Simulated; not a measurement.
# BaS (Fm-3m): relaxations under a series of pressures from a Python script

How does BaS (Fm-3m) give way under pressure? Wanted for BaS (Fm-3m): relaxations under a series of pressures.

Program: an electronic-structure code, driven from Python. Level of theory: DFT PBE, plane waves, PAW. These are calculated values, not measurements.

### 1 The structure

The structure is cubic, space group Fm-3m (No. 225). Conventional cell: a = 6.388 Å, b = 6.388 Å, c = 6.388 Å, α = 90.00°, β = 90.00°, γ = 90.00°. Around Ba (site symmetry m-3m) lie 6 S at 3.19 Å. S (site symmetry m-3m) has 6 Ba at 3.19 Å as nearest neighbours.

No structure file is read: the coordinates are typed or built in the script.

### 2 Script

The input, bas_compress.py:

```python
# -*- coding: utf-8 -*-
"""Cell of BaS under pressure."""

import argparse

import dft as az
import numpy as np
import pandas as pd

parser = argparse.ArgumentParser(description="Cell of BaS under pressure.")
parser.add_argument("--xc", default="pbe", help="exchange-correlation functional")
parser.add_argument("--kmesh", type=int, nargs=3, required=True, help="k-point sampling")
args = parser.parse_args()

def edges_and_angles(cell):
    cell = np.asarray(cell)
    a, b, c = np.linalg.norm(cell, axis=1)
    cosines = cell[1] @ cell[2] / (b * c), cell[0] @ cell[2] / (a * c), cell[0] @ cell[1] / (a * b)
    return (a, b, c, *np.degrees(np.arccos(cosines)))

xtal = (
    az.Lattice.of([0.0, 3.19375, 3.19375], [3.19375, 0.0, 3.19375], [3.19375, 3.19375, 0.0])
    .atom("Ba", [0.0, 0.0, 0.0])
    .atom("S", [0.5, 0.5, 0.5])
)

model = xtal.calculation().functional(args.xc).kpoints(*args.kmesh).occupations(az.OccupationsMethod.FIXED)

# H = F + PV, with 1 GPa A^3 = 1/160.21766 eV
rows = []
for pressure in [-2, 0, 2, 5, 10]:
    done = model.relax(cell=True, pressure=pressure, force_tolerance=0.02).run(threads=1, backend="cpu")
    cell = done.lattice.cell_ang
    n_atoms = len(done.lattice.sites)
    volume = abs(np.linalg.det(cell)) / n_atoms
    enthalpy = done.report["free_energy_ev"] / n_atoms + pressure * volume / 160.21766
    rows.append((pressure, volume, enthalpy, *edges_and_angles(cell)))
    print(f"{pressure} GPa done: {volume:.4f} A^3/atom")

table = pd.DataFrame(rows, columns=["P_GPa", "V_A3_atom", "H_eV_atom", "a", "b", "c", "alpha", "beta", "gamma"])
print(table.round(4).to_string(index=False))
p, v = np.array([row[0] for row in rows], float), np.array([row[1] for row in rows])
print("mean bulk modulus between rows (GPa):", np.round(-np.diff(p) / np.diff(np.log(v)), 1))
```

### 3 The calls as engine input

The engine receives this input (first run):

```yaml
crystal:
  lattice:
    - [0.0, 3.19375, 3.19375]
    - [3.19375, 0.0, 3.19375]
    - [3.19375, 3.19375, 0.0]
  atoms:
    - { symbol: Ba, position: [0.0, 0.0, 0.0] }
    - { symbol: S, position: [0.5, 0.5, 0.5] }
kpoints:
  mp_grid:
    grid: [4, 4, 4]
hamiltonian:
  xc: pbe
scf:
  occupations:
    method: fixed
relax:
  f_tol: 0.02
  cell:
    p_target: -2.0
```

### 4 Launch

Launch:

```sh
$ python bas_compress.py --kmesh 4 4 4
```

The log of the run:

```text
DeckWarning: basis.ecutwfc = 420 eV, auto-derived from the records' recommended cutoffs: set by Ba (normal level)
-2 GPa done: 35.1160 A^3/atom
0 GPa done: 33.2353 A^3/atom
2 GPa done: 31.8290 A^3/atom
5 GPa done: 30.1859 A^3/atom
10 GPa done: 28.1641 A^3/atom
 P_GPa  V_A3_atom  H_eV_atom      a      b      c  alpha  beta  gamma
    -2    35.1160 -3428.3558 4.6311 4.6311 4.6311   60.0  60.0   60.0
     0    33.2353 -3427.9301 4.5469 4.5469 4.5469   60.0  60.0   60.0
     2    31.8290 -3427.5245 4.4818 4.4818 4.4818   60.0  60.0   60.0
     5    30.1859 -3426.9448 4.4033 4.4033 4.4033   60.0  60.0   60.0
    10    28.1641 -3426.0363 4.3028 4.3028 4.3028   60.0  60.0   60.0
mean bulk modulus between rows (GPa): [36.3 46.3 56.6 72.1]
```

(Warnings from the package without file and line.)

It took 13 s on 1 thread of Arm Neoverse V1, shared host; peak memory 0.42 GiB.

Lines on the test bed's own set-up are left out of the output.

A comment line of the script is reworded here; the code is as run.

### 5 Run by run

From the records of these 5 runs:

| run | pressure asked (GPa) | energy from run 2 (meV/atom) | final volume (Å³/atom) | pressure (GPa) | gap on the mesh (eV) | SCF cycles in all | CPU time (s) |
| --- | --- | --- | --- | --- | --- | --- | --- |
| 1 | -2 | 12.63 | 35.12 | -2.04 | 2.30 | 21 | 2.3 |
| 2 | 0 | 0.00 | 33.24 | -0.01 | 2.23 | 20 | 2.1 |
| 3 | 2 | 8.32 | 31.83 | 1.98 | 2.17 | 20 | 2.1 |
| 4 | 5 | 43.28 | 30.19 | 4.98 | 2.07 | 27 | 2.7 |
| 5 | 10 | 135.96 | 28.16 | 10.00 | 1.90 | 24 | 2.5 |

### 6 Path of the relaxation of run 1

Relaxation path:

```
step  E - E(step 1) (eV/cell)  largest force component (eV/Å)  pressure (GPa)  volume (Å³)
   1                   0.0000                          0.0000            0.87        65.15
   2                   0.0300                          0.0000           -2.31        70.83
   3                   0.0219                          0.0000           -2.04        70.23
   4                   0.0218                          0.0000           -2.04        70.23
```

Step 1 is the start. Step 4 repeats the geometry before it on a plane-wave basis chosen anew for that cell, so its energy need not be comparable with the rows above.

Lengths and angles in the start's conventional setting:

«Before» is this run's own start.

|  | before | after | change |
| --- | --- | --- | --- |
| a (Å) | 6.388 | 6.549 | +2.5 % |
| b (Å) | 6.388 | 6.549 | +2.5 % |
| c (Å) | 6.388 | 6.549 | +2.5 % |
| volume (Å³/atom) | 32.58 | 35.12 | +7.8 % |
| shortest distance (Å) | 3.194 | 3.275 | +2.5 % |
| space group (0.01 Å) | Fm-3m | Fm-3m | same |

The run keeps the 48 symmetry operations of the start, so it could not have lowered the symmetry.

Under a set pressure the enthalpy E + pV is minimised, so E itself may rise.

### 7 The relaxation of run 5, step by step

Relaxation path:

```
step  E - E(step 1) (eV/cell)  largest force component (eV/Å)  pressure (GPa)  volume (Å³)
   1                   0.0000                          0.0000            0.87        65.15
   2                   0.2840                          0.0000           10.37        56.08
   3                   0.2649                          0.0000            9.92        56.38
   4                   0.2683                          0.0000           10.00        56.33
   5                   0.2684                          0.0000           10.00        56.33
```

Step 1 is the start. Step 5 repeats the geometry before it on a plane-wave basis chosen anew for that cell, so its energy need not be comparable with the rows above.

Lengths and angles in the start's conventional setting:

«Before» is this run's own start.

|  | before | after | change |
| --- | --- | --- | --- |
| a (Å) | 6.388 | 6.085 | -4.7 % |
| b (Å) | 6.388 | 6.085 | -4.7 % |
| c (Å) | 6.388 | 6.085 | -4.7 % |
| volume (Å³/atom) | 32.58 | 28.16 | -13.5 % |
| shortest distance (Å) | 3.194 | 3.043 | -4.7 % |
| space group (0.01 Å) | Fm-3m | Fm-3m | same |

Forces and stress were held to the start's 48 operations: a distortion of lower symmetry was not tested.

Under a set pressure the enthalpy E + pV is minimised, so E itself may rise.

### 8 Results

| quantity | value |
| --- | --- |
| bulk modulus between neighbouring pressures | 36.3 to 72.1 GPa |
| runs compared | 5 |
| range of energy | 135.96 meV/atom |

**Reading.** The crystal stiffens as it is compressed. The volume falls from 35.12 Å³ an atom at -2 GPa to 28.16 at 10 GPa, by 19.8 %. Between -2 and 0 GPa, -V dP/dV is about 36 GPa, a mean over that step. In run 1, the volume grew by 7.8 % over 2 moves under the -2 GPa asked, and the space group stayed Fm-3m. In run 5, the volume shrank by 13.5 % over 3 moves under the 10 GPa asked, and the space group stayed Fm-3m. Reading the output:
- At a fixed pressure a relaxation lowers the enthalpy F + PV, while F alone can rise.
- The k-point mesh is coarse, and energy and stress weren't tested for convergence.
- Edges and angles that the script prints are those of the cell as typed, here a primitive one.
- Symmetry holds the cell in this phase, so another phase that may be stable under pressure is not reached.
